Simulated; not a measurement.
# K3GaF6: a trial structure relaxed, part 2 of 3

Where does K3GaF6 go from the start given, structure reported for this formula (Fm-3m, No. 225)?

DFT PBE, scalar-relativistic, plane waves, PAW.

### 3 Rough relaxation on the coarse mesh

The input, input.yaml:

```yaml
crystal:
  lattice:
    - [0.0, 4.33245, 4.33245]
    - [4.33245, 0.0, 4.33245]
    - [4.33245, 4.33245, 0.0]
  atoms:
    - { symbol: K, position: [0.25, 0.25, 0.25] }
    - { symbol: K, position: [0.75, 0.75, 0.75] }
    - { symbol: K, position: [0.0, 0.0, 0.0] }
    - { symbol: Ga, position: [0.5, 0.5, 0.5] }
    - { symbol: F, position: [0.7098, 0.2902, 0.2902] }
    - { symbol: F, position: [0.2902, 0.7098, 0.2902] }
    - { symbol: F, position: [0.2902, 0.7098, 0.7098] }
    - { symbol: F, position: [0.7098, 0.2902, 0.7098] }
    - { symbol: F, position: [0.2902, 0.2902, 0.7098] }
    - { symbol: F, position: [0.7098, 0.7098, 0.2902] }
basis:
  ecutwfc: 420
kpoints:
  mp_grid: { grid: [4, 4, 4] }
hamiltonian:
  xc: pbe
scf:
  occupations: { method: gaussian, width: 0.1 }
  lower_state_search: "off"
output:
  forces: true
  stress: true
  eigenvalues: true
relax:
  adjacent_minimum: "off"
  f_tol: 0.04
  max_steps: 70
  cell: { stress_tol: 0.4 }
```

On the command line:

```console
$ dft run input.yaml --threads 1 --pin off --max-ram 2560MiB --backend cpu --events-out ev --progress --plain --runs-dir out
```

What it wrote:

```text
Warning: RAYON_NUM_THREADS=1 ignored (pool sized by the plan → 1); use --threads N
Engine: dft, aarch64-unknown-linux-gnu
Pseudopotentials: kind: paw
Pseudopotential: K, paw, valence charge 9, recommended cutoff 420 eV (normal), K.paw
Pseudopotential: Ga, paw, valence charge 13, recommended cutoff 420 eV (normal), Ga.paw
Pseudopotential: F, paw, valence charge 7, recommended cutoff 420 eV (normal), F.paw
Functional definition: PBE
  parameter kappa = 0.804
  parameter beta = 0.06672455060314922
  exchange = pbe_x(kappa = kappa, mu = beta*pi^2/3)
  correlation = pbe_c(beta = beta)
Crystal: 10 atoms, lattice volume = 162.641 Å³
Basis set: ecut = 420 eV, 3143 PW (Γ), exchange–correlation on 90×90×90 points (8 copies of the dense FFT grid, shifted against one another)
Bands: 51, of which v1, the nominal top of the filled ones, is band 41 counted from 1 (40 counted from 0)
Symmetry: 48 space group operations
Space group: Fm-3m (ITA 225), of the structure as read, at distance tolerance 5.5e-5 Å
k-points: 8 of 64
Non-local potential: K, projectors of the file, l = 0: 3, l = 1: 2, l = 2: 2
Non-local potential: Ga, projectors of the file, l = 0: 2, l = 1: 2, l = 2: 3, l = 3: 1
Non-local potential: F, projectors of the file, l = 0: 2, l = 1: 2, l = 2: 1
PAW form: soft (Blöchl's): semilocal exchange-correlation on the pseudo side does not see the compensation charge
PAW one-centre angular grid: K, 110 points (default); XC on 64 Gauss nodes
PAW one-centre angular grid: Ga, 590 points (default); XC on 64 Gauss nodes
PAW one-centre angular grid: F, 110 points (default); XC on 64 Gauss nodes
Initial density: superposition of atomic densities (neutral atoms: chi_scale 0, normalization atom), corrected by the library's trained network
Initial wavefunctions: pseudopotential atomic-orbital guess
Functional: x = pbe(κ = 0.804, μ = 0.2195149727645171), c = pbe(β = 0.06672455060314922)
SCF iter   1: F=—  HF=-13257.105330 eV  |F-HF|=—  |Δ(HF+E_count)|=         —  Δρ=5.75e-4  dr2=1.91e-4  ethr=1.77e-3  ⟨swp⟩=9.5  Hψ=1965  notcnv=0  defer=1
preconditioner: auto → Resta (q_TF=auto, 2.434 Å⁻¹)  ε∞=3.0  [insulator: Δε(μ)=6.226 eV  Ē_g=18.724 eV  σ=0.100 eV  W_gap=1.00  n_scr=50 (ndim 8)  ℏωp=26.4 eV  f_vac=0.152  D(μ)=0.00/eV (n_scr^D=0)  ε∞_Penn≈3.0]
SCF iter   2: F=—  HF=-13257.105797 eV  |F-HF|=—  |Δ(HF+E_count)|=   4.67e-4  Δρ=2.91e-4  dr2=6.17e-5  ethr=2.32e-7  ⟨swp⟩=2.0  Hψ=799  notcnv=0  defer=2
SCF iter   3: F=—  HF=-13257.106194 eV  |F-HF|=—  |Δ(HF+E_count)|=   3.98e-4  Δρ=1.37e-4  dr2=1.26e-5  ethr=7.53e-8  ⟨swp⟩=2.0  Hψ=555  notcnv=0  defer=2
SCF iter   4: F=—  HF=-13257.106267 eV  |F-HF|=—  |Δ(HF+E_count)|=   7.22e-5  Δρ=6.00e-5  dr2=3.31e-6  ethr=1.54e-8  ⟨swp⟩=2.0  Hψ=637  notcnv=0  defer=2
SCF iter   5: F=—  HF=-13257.106279 eV  |F-HF|=—  |Δ(HF+E_count)|=   1.23e-5  Δρ=2.14e-5  dr2=7.84e-7  ethr=4.04e-9  ⟨swp⟩=2.0  Hψ=658  notcnv=0  defer=2
SCF iter   6: F=-13257.106279 eV  HF=-13257.106279 eV  |F-HF|=7.24e-9  |Δ(HF+E_count)|=   4.84e-7  Δρ=4.36e-6  dr2=6.19e-8  ethr=1.22e-10  ⟨swp⟩=8.1  Hψ=1794  notcnv=0
SCF 1 converged in 6 iterations: F = -13257.106279 eV  dr2 = 6.19e-8
relax step   1: F+E_penalty+E_count = -13257.10627942 eV  Δ(F+E_penalty+E_count) = +0.000e0 eV  max|allowed force component| = 2.192e0 eV/Å  Δτ_max = 0.0000 Å  P = +8.084 GPa  Ω = 162.641 Å³  (6 SCF iters, dr2 threshold 1.00e-7 eV, accepted)
Crystal: 10 atoms, lattice volume = 167.081 Å³
Basis set: ecut = 420 eV, 3287 PW (Γ), exchange–correlation on 90×90×90 points (8 copies of the dense FFT grid, shifted against one another)
Initial density: handed on by an earlier stage of this run
Initial wavefunctions: those handed on with the density
iter 1 solved again at ethr=2.94e-5 eV; its pass at ethr=3.10e-3 eV (dr2=2.41e-2 eV) is discarded
SCF iter   1: F=—  HF=-13257.577129 eV  |F-HF|=—  |Δ(HF+E_count)|=         —  Δρ=6.57e-3  dr2=2.41e-2  ethr=2.94e-5  ⟨swp⟩=1.4  Hψ=2037  notcnv=0
preconditioner: auto → Resta (q_TF=auto, 2.423 Å⁻¹)  ε∞=3.0  [insulator: Δε(μ)=6.085 eV  Ē_g=18.605 eV  σ=0.100 eV  W_gap=1.00  n_scr=50 (ndim 8)  ℏωp=26.0 eV  f_vac=0.159  D(μ)=0.00/eV (n_scr^D=0)  ε∞_Penn≈3.0]
SCF iter   2: F=—  HF=-13257.570719 eV  |F-HF|=—  |Δ(HF+E_count)|=   6.41e-3  Δρ=2.86e-3  dr2=4.35e-3  ethr=2.94e-5  ⟨swp⟩=2.0  Hψ=664  notcnv=0
SCF iter   3: F=—  HF=-13257.570213 eV  |F-HF|=—  |Δ(HF+E_count)|=   5.06e-4  Δρ=1.13e-3  dr2=7.71e-4  ethr=5.31e-6  ⟨swp⟩=2.1  Hψ=554  notcnv=0
SCF iter   4: F=—  HF=-13257.570323 eV  |F-HF|=—  |Δ(HF+E_count)|=   1.11e-4  Δρ=1.64e-4  dr2=4.00e-5  ethr=9.41e-7  ⟨swp⟩=2.1  Hψ=664  notcnv=0
SCF iter   5: F=—  HF=-13257.570338 eV  |F-HF|=—  |Δ(HF+E_count)|=   1.47e-5  Δρ=1.07e-4  dr2=1.11e-5  ethr=4.88e-8  ⟨swp⟩=2.0  Hψ=708  notcnv=0
SCF iter   6: F=-13257.570333 eV  HF=-13257.570332 eV  |F-HF|=3.45e-7  |Δ(HF+E_count)|=   5.83e-6  Δρ=2.27e-5  dr2=5.39e-7  ethr=1.22e-9  ⟨swp⟩=4.6  Hψ=1956  notcnv=0
SCF 2 converged in 6 iterations: F = -13257.570333 eV  dr2 = 5.39e-7
relax step   2: F+E_penalty+E_count = -13257.57033251 eV  Δ(F+E_penalty+E_count) = -4.641e-1 eV  max|allowed force component| = 9.648e-1 eV/Å  Δτ_max = 0.0337 Å  P = +3.673 GPa  Ω = 167.081 Å³  energy of the carried Pulay correction = -1.237e-2 eV  (6 SCF iters, dr2 threshold 1.00e-6 eV, accepted)
Crystal: 10 atoms, lattice volume = 171.834 Å³
Basis set: ecut = 420 eV, 3383 PW (Γ), exchange–correlation on 90×90×90 points (8 copies of the dense FFT grid, shifted against one another)
iter 1 solved again at ethr=1.99e-5 eV; its pass at ethr=3.10e-3 eV (dr2=1.63e-2 eV) is discarded
SCF iter   1: F=—  HF=-13257.704356 eV  |F-HF|=—  |Δ(HF+E_count)|=         —  Δρ=4.96e-3  dr2=1.62e-2  ethr=1.99e-5  ⟨swp⟩=1.4  Hψ=2042  notcnv=0
preconditioner: auto → Resta (q_TF=auto, 2.412 Å⁻¹)  ε∞=2.9  [insulator: Δε(μ)=5.911 eV  Ē_g=18.485 eV  σ=0.100 eV  W_gap=1.00  n_scr=50 (ndim 8)  ℏωp=25.7 eV  f_vac=0.166  D(μ)=0.00/eV (n_scr^D=0)  ε∞_Penn≈2.9]
SCF iter   2: F=—  HF=-13257.699694 eV  |F-HF|=—  |Δ(HF+E_count)|=   4.66e-3  Δρ=2.20e-3  dr2=3.46e-3  ethr=1.98e-5  ⟨swp⟩=3.0  Hψ=817  notcnv=0
SCF iter   3: F=—  HF=-13257.698987 eV  |F-HF|=—  |Δ(HF+E_count)|=   7.07e-4  Δρ=7.88e-4  dr2=5.48e-4  ethr=4.22e-6  ⟨swp⟩=2.0  Hψ=634  notcnv=0
SCF iter   4: F=—  HF=-13257.699002 eV  |F-HF|=—  |Δ(HF+E_count)|=   1.48e-5  Δρ=1.60e-4  dr2=3.86e-5  ethr=6.68e-7  ⟨swp⟩=2.0  Hψ=664  notcnv=0
SCF iter   5: F=—  HF=-13257.699016 eV  |F-HF|=—  |Δ(HF+E_count)|=   1.43e-5  Δρ=8.70e-5  dr2=6.94e-6  ethr=4.70e-8  ⟨swp⟩=2.1  Hψ=706  notcnv=0
SCF iter   6: F=-13257.699014 eV  HF=-13257.699014 eV  |F-HF|=1.87e-7  |Δ(HF+E_count)|=   2.16e-6  Δρ=2.04e-5  dr2=5.32e-7  ethr=1.22e-9  ⟨swp⟩=4.2  Hψ=1876  notcnv=0
SCF 3 converged in 6 iterations: F = -13257.699014 eV  dr2 = 5.32e-7
relax step   3: F+E_penalty+E_count = -13257.69901438 eV  Δ(F+E_penalty+E_count) = -1.287e-1 eV  max|allowed force component| = 1.809e-1 eV/Å  Δτ_max = 0.0239 Å  P = +0.511 GPa  Ω = 171.834 Å³  energy of the carried Pulay correction = -2.525e-2 eV  (6 SCF iters, dr2 threshold 1.00e-6 eV, accepted)
Crystal: 10 atoms, lattice volume = 172.472 Å³
iter 1 solved again at ethr=1.29e-6 eV; its pass at ethr=3.10e-3 eV (dr2=1.05e-3 eV) is discarded
SCF iter   1: F=—  HF=-13257.702488 eV  |F-HF|=—  |Δ(HF+E_count)|=         —  Δρ=1.45e-3  dr2=1.04e-3  ethr=1.29e-6  ⟨swp⟩=2.2  Hψ=1713  notcnv=0
preconditioner: auto → Resta (q_TF=auto, 2.410 Å⁻¹)  ε∞=2.9  [insulator: Δε(μ)=5.853 eV  Ē_g=18.477 eV  σ=0.100 eV  W_gap=1.00  n_scr=50 (ndim 8)  ℏωp=25.6 eV  f_vac=0.162  D(μ)=0.00/eV (n_scr^D=0)  ε∞_Penn≈2.9]
SCF iter   2: F=—  HF=-13257.702277 eV  |F-HF|=—  |Δ(HF+E_count)|=   2.11e-4  Δρ=6.54e-4  dr2=1.75e-4  ethr=1.27e-6  ⟨swp⟩=2.0  Hψ=664  notcnv=0
SCF iter   3: F=—  HF=-13257.702387 eV  |F-HF|=—  |Δ(HF+E_count)|=   1.10e-4  Δρ=2.50e-4  dr2=2.65e-5  ethr=2.14e-7  ⟨swp⟩=2.0  Hψ=545  notcnv=0
SCF iter   4: F=—  HF=-13257.702386 eV  |F-HF|=—  |Δ(HF+E_count)|=   1.10e-6  Δρ=2.75e-5  dr2=1.10e-6  ethr=3.23e-8  ⟨swp⟩=2.0  Hψ=664  notcnv=0
SCF iter   5: F=-13257.702386 eV  HF=-13257.702386 eV  |F-HF|=2.19e-8  |Δ(HF+E_count)|=   2.70e-7  Δρ=5.43e-6  dr2=3.82e-8  ethr=1.22e-9  ⟨swp⟩=6.0  Hψ=1604  notcnv=0
SCF 4 converged in 5 iterations: F = -13257.702386 eV  dr2 = 3.82e-8
relax step   4: F+E_penalty+E_count = -13257.70238629 eV  Δ(F+E_penalty+E_count) = -3.372e-3 eV  max|allowed force component| = 5.431e-4 eV/Å  Δτ_max = 0.0076 Å  P = -0.056 GPa  Ω = 172.472 Å³  energy of the carried Pulay correction = -2.695e-2 eV  (5 SCF iters, dr2 threshold 1.00e-6 eV, accepted)
Initial wavefunctions: pseudopotential atomic-orbital guess (no wavefunctions were taken with the density)
iter 1 solved again at ethr=2.47e-7 eV; its pass at ethr=3.10e-3 eV (dr2=2.03e-4 eV) is discarded
SCF iter   1: F=—  HF=-13257.736775 eV  |F-HF|=—  |Δ(HF+E_count)|=         —  Δρ=7.40e-4  dr2=1.24e-4  ethr=2.47e-7  ⟨swp⟩=2.8  Hψ=2708  notcnv=0
preconditioner: auto → Resta (q_TF=auto, 2.410 Å⁻¹)  ε∞=2.9  [insulator: Δε(μ)=5.859 eV  Ē_g=18.481 eV  σ=0.100 eV  W_gap=1.00  n_scr=50 (ndim 8)  ℏωp=25.6 eV  f_vac=0.161  D(μ)=0.00/eV (n_scr^D=0)  ε∞_Penn≈2.9]
SCF iter   2: F=—  HF=-13257.740828 eV  |F-HF|=—  |Δ(HF+E_count)|=   4.05e-3  Δρ=3.23e-4  dr2=3.52e-5  ethr=1.51e-7  ⟨swp⟩=2.0  Hψ=712  notcnv=0
SCF iter   3: F=—  HF=-13257.741960 eV  |F-HF|=—  |Δ(HF+E_count)|=   1.13e-3  Δρ=1.52e-4  dr2=4.39e-6  ethr=4.30e-8  ⟨swp⟩=2.2  Hψ=562  notcnv=0
SCF iter   4: F=—  HF=-13257.742362 eV  |F-HF|=—  |Δ(HF+E_count)|=   4.02e-4  Δρ=6.94e-6  dr2=3.68e-8  ethr=5.35e-9  ⟨swp⟩=2.0  Hψ=664  notcnv=0
SCF iter   5: F=-13257.742362 eV  HF=-13257.742362 eV  |F-HF|=1.69e-8  |Δ(HF+E_count)|=   9.36e-9  Δρ=2.09e-6  dr2=5.77e-9  ethr=7.80e-12  ⟨swp⟩=6.6  Hψ=1635  notcnv=0
SCF 5 converged in 5 iterations: F = -13257.742362 eV  dr2 = 5.77e-9
relax step   5: F+E_penalty+E_count = -13257.74236242 eV  Δ(F+E_penalty+E_count) = -3.998e-2 eV  max|allowed force component| = 2.527e-4 eV/Å  Δτ_max = 0.0000 Å  P = +0.391 GPa  Ω = 172.472 Å³  stress off target by 3.91e-1 GPa  SCF on the basis re-selected at this cell (its energy is not comparable with the rows above)  (5 SCF iters)
basis re-selected at this cell: Δ(F+E_penalty+E_count) = -3.998e-2 eV, ΔP = +0.447 GPa vs the last step (what re-selecting the basis moved, of the pressure what is left beyond the Pulay correction that the steps carried, after the strain that the cell walked since its last selection, with what the two solves' SCF thresholds leave and, on support functions, any second-order correction that the steps lacked; it is no measure of the basis error at this ecutwfc). This SCF's stress stands 3.91e-1 GPa from its target on what of the cell is left free (relax.cell.stress_tol is 4.00e-1 GPa) and its largest allowed force component is 2.53e-4 eV/Å (relax.f_tol is 4.00e-2 eV/Å): within both
SCF converged after 5 iterations
Free energy (F): -13257.742362 eV
Harris-Foulkes:  -13257.742362 eV  (|F-HF|=1.69e-8)
Internal energy: -13257.742362 eV  (E = F + TS)
E sigma→0 (E₀):  -13257.742362 eV
Fermi energy:    4.002518 eV
--- Per-component energies (eV) ---
  E_band       = -625.566383
  E_kinetic    = 2119.436052
  E_local      = -8259.877996  (includes V_loc(G=0)·N_el)
  E_nonlocal   = 914.150019
  E_hartree    = 3342.067240
  E_xc         = -953.512806
  E_vxc        = -1166.904392  (∫ρ·V_xc dr)
  E_paw        = -5550.549632  (= ΣΔE_a)
  E_vpaw       = -916.517994  (= ΣTr[D̂ρ^β])
  E_aug_tail   = 0.012202  (compensation charges beyond the density's cutoff)
  E_ewald      = -4869.467443
  E_smearing   = -0.000000  (= −TS)
  E_closure    = 0.000000  (closes the sum)
  Σ components = -13257.742362   (vs F -13257.742362, Δ=0.00e0)
--- Forces (eV/Å), atoms counted from 1 ---
  atom   1  K     -0.00000000    -0.00000000    -0.00000000
  atom   2  K      0.00000000     0.00000000     0.00000000
  atom   3  K     -0.00000000     0.00000000     0.00000000
  atom   4  Ga     0.00000000    -0.00000000     0.00000000
  atom   5  F      0.00025267     0.00000000     0.00000000
  atom   6  F     -0.00000000     0.00025267    -0.00000000
  atom   7  F     -0.00025267    -0.00000000    -0.00000000
  atom   8  F      0.00000000    -0.00025267     0.00000000
  atom   9  F     -0.00000000     0.00000000     0.00025267
  atom  10  F      0.00000000    -0.00000000    -0.00025267
  max |Σ_I F_I| component: 1.63e-19 eV/Å
--- Stress (GPa, compression-positive) ---
        0.391067      -0.000000      -0.000000
       -0.000000       0.391067      -0.000000
       -0.000000      -0.000000       0.391067
  P = ⅓ Tr σ = 0.3911 GPa (3.911 kbar)
--- Band table (eV; the first three rows and the last of 8) ---
  k-point 0: bands = ["-25.5387", "-25.5267", "-24.2418", "-18.9499", "-18.4880", "-18.4880", "-18.4880", "-18.3904", "-18.3904", "-9.6699", "-9.6699", "-9.6699", "-9.6123", "-9.6123", "-9.0398", "-9.0398", "-9.0398", "-9.0004", "-9.0004", "-9.0004", "-7.8180", "-7.8180", "-7.8180", "-3.2949", "-1.1067", "-1.1067", "-1.1067", "-0.3129", "-0.3129", "-0.3129", "0.4614", "0.4614", "0.5575", "0.5575", "0.5575", "0.6311", "0.6311", "0.6311", "1.0728", "1.0728", "1.0728", "6.9301", "10.4505", "10.4505", "10.7158", "10.8966", "10.8966", "10.8966", "11.5109", "11.5109", "11.5109"]
  k-point 1: bands = ["-25.5365", "-25.5281", "-24.2418", "-18.9656", "-18.4788", "-18.4788", "-18.4757", "-18.4004", "-18.4004", "-9.6684", "-9.6684", "-9.6659", "-9.6289", "-9.6289", "-9.0307", "-9.0307", "-9.0255", "-9.0009", "-9.0009", "-8.9877", "-7.8455", "-7.7877", "-7.7877", "-3.1477", "-1.2467", "-1.1909", "-1.1909", "-0.3070", "-0.2537", "-0.2537", "0.4248", "0.4470", "0.4470", "0.5229", "0.5229", "0.5920", "0.6778", "0.6778", "1.0151", "1.0151", "1.0350", "7.5239", "10.2856", "10.7066", "10.7066", "11.0454", "11.1518", "11.1518", "11.2567", "11.4924", "11.4924"]
  k-point 2: bands = ["-25.5320", "-25.5319", "-24.2418", "-18.9807", "-18.4664", "-18.4664", "-18.4641", "-18.4136", "-18.4136", "-9.6677", "-9.6677", "-9.6621", "-9.6441", "-9.6441", "-9.0119", "-9.0119", "-9.0113", "-9.0113", "-8.9947", "-8.9924", "-7.8707", "-7.7576", "-7.7576", "-2.9772", "-1.4099", "-1.2690", "-1.2690", "-0.2823", "-0.1746", "-0.1746", "0.2104", "0.3374", "0.3374", "0.5782", "0.5782", "0.6335", "0.6989", "0.6989", "0.9636", "0.9636", "0.9898", "8.5902", "9.3119", "10.9736", "11.2124", "11.2124", "11.2514", "11.2514", "11.4325", "11.5014", "11.5014"]
  k-point 7: bands = ["-25.5317", "-25.5317", "-24.2418", "-18.9688", "-18.4917", "-18.4917", "-18.4673", "-18.4045", "-18.3872", "-9.6642", "-9.6633", "-9.6633", "-9.6345", "-9.6173", "-9.0249", "-9.0223", "-9.0075", "-9.0075", "-8.9742", "-8.9727", "-7.8184", "-7.8184", "-7.7928", "-3.1396", "-1.3196", "-1.0985", "-1.0985", "-0.2904", "-0.2904", "-0.0637", "0.3392", "0.4387", "0.4387", "0.4661", "0.4804", "0.4831", "0.4831", "0.6477", "0.8097", "0.9626", "0.9626", "8.9185", "9.9805", "9.9805", "10.4812", "11.2842", "11.2842", "11.7124", "12.0149", "12.1428", "12.1428"]
--- Relaxed structure (4 steps of the walk, 4 accepted, 1 SCFs on fresh bases) ---
  F+E_penalty+E_count = -13257.74236242 eV   max|allowed force component| = 2.527e-4 eV/Å   (the final SCF, on the basis selected at the relaxed cell)
  cell:  # Å, volume = 172.4719 Å³
    - [4.6667497566933114e-34, 4.4180381113796505, 4.4180381113796505]
    - [4.4180381113796505, -1.1276100229287807e-35, 4.4180381113796505]
    - [4.4180381113796505, 4.4180381113796505, 7.324597297287411e-34]
  atoms:
    - { symbol: K, position: [0.24999999999999997, 0.24999999999999997, 0.24999999999999997] }
    - { symbol: K, position: [0.7499999999999999, 0.7499999999999999, 0.7499999999999999] }
    - { symbol: K, position: [-4.404426649065757e-19, -1.2012072679270091e-19, 4.404426649065752e-19] }
    - { symbol: Ga, position: [0.49999999999999994, 0.49999999999999994, 0.49999999999999994] }
    - { symbol: F, position: [0.7173297188927972, 0.2826702811072027, 0.28267028110720266] }
    - { symbol: F, position: [0.2826702811072027, 0.7173297188927972, 0.28267028110720266] }
    - { symbol: F, position: [0.2826702811072026, 0.7173297188927973, 0.7173297188927972] }
    - { symbol: F, position: [0.7173297188927973, 0.2826702811072026, 0.7173297188927972] }
    - { symbol: F, position: [0.2826702811072027, 0.2826702811072027, 0.7173297188927972] }
    - { symbol: F, position: [0.7173297188927973, 0.7173297188927973, 0.2826702811072026] }
```

It took 18 s on 1 thread of Arm Neoverse V2, shared host; peak memory 0.43 GiB.

Step by step:

| step | E - E(step 1) (eV/cell) | largest force component (eV/Å) | pressure (GPa) | volume (Å³) |
| --- | --- | --- | --- | --- |
| 1 | 0.0000 | 2.1918 | 8.08 | 162.64 |
| 2 | -0.4641 | 0.9648 | 3.67 | 167.08 |
| 3 | -0.5927 | 0.1809 | 0.51 | 171.83 |
| 4 | -0.5961 | 0.0005 | -0.06 | 172.47 |
| 5 | -0.6361 | 0.0003 | 0.39 | 172.47 |

Step 1 is the start. Step 5 repeats the geometry before it on a plane-wave basis chosen anew for that cell, so its energy need not be comparable with the rows above.

Lengths and angles in the start's conventional setting:

|  | before | after | change |
| --- | --- | --- | --- |
| a (Å) | 8.665 | 8.836 | +2.0 % |
| b (Å) | 8.665 | 8.836 | +2.0 % |
| c (Å) | 8.665 | 8.836 | +2.0 % |
| volume (Å³/atom) | 16.26 | 17.25 | +6.0 % |
| shortest distance (Å) | 1.818 | 1.920 | +5.6 % |
| space group (0.01 Å) | Fm-3m | Fm-3m | same |

Forces and stress were held to the start's 48 operations: a distortion of lower symmetry was not tested.

(Continued in part 3 of 3.)
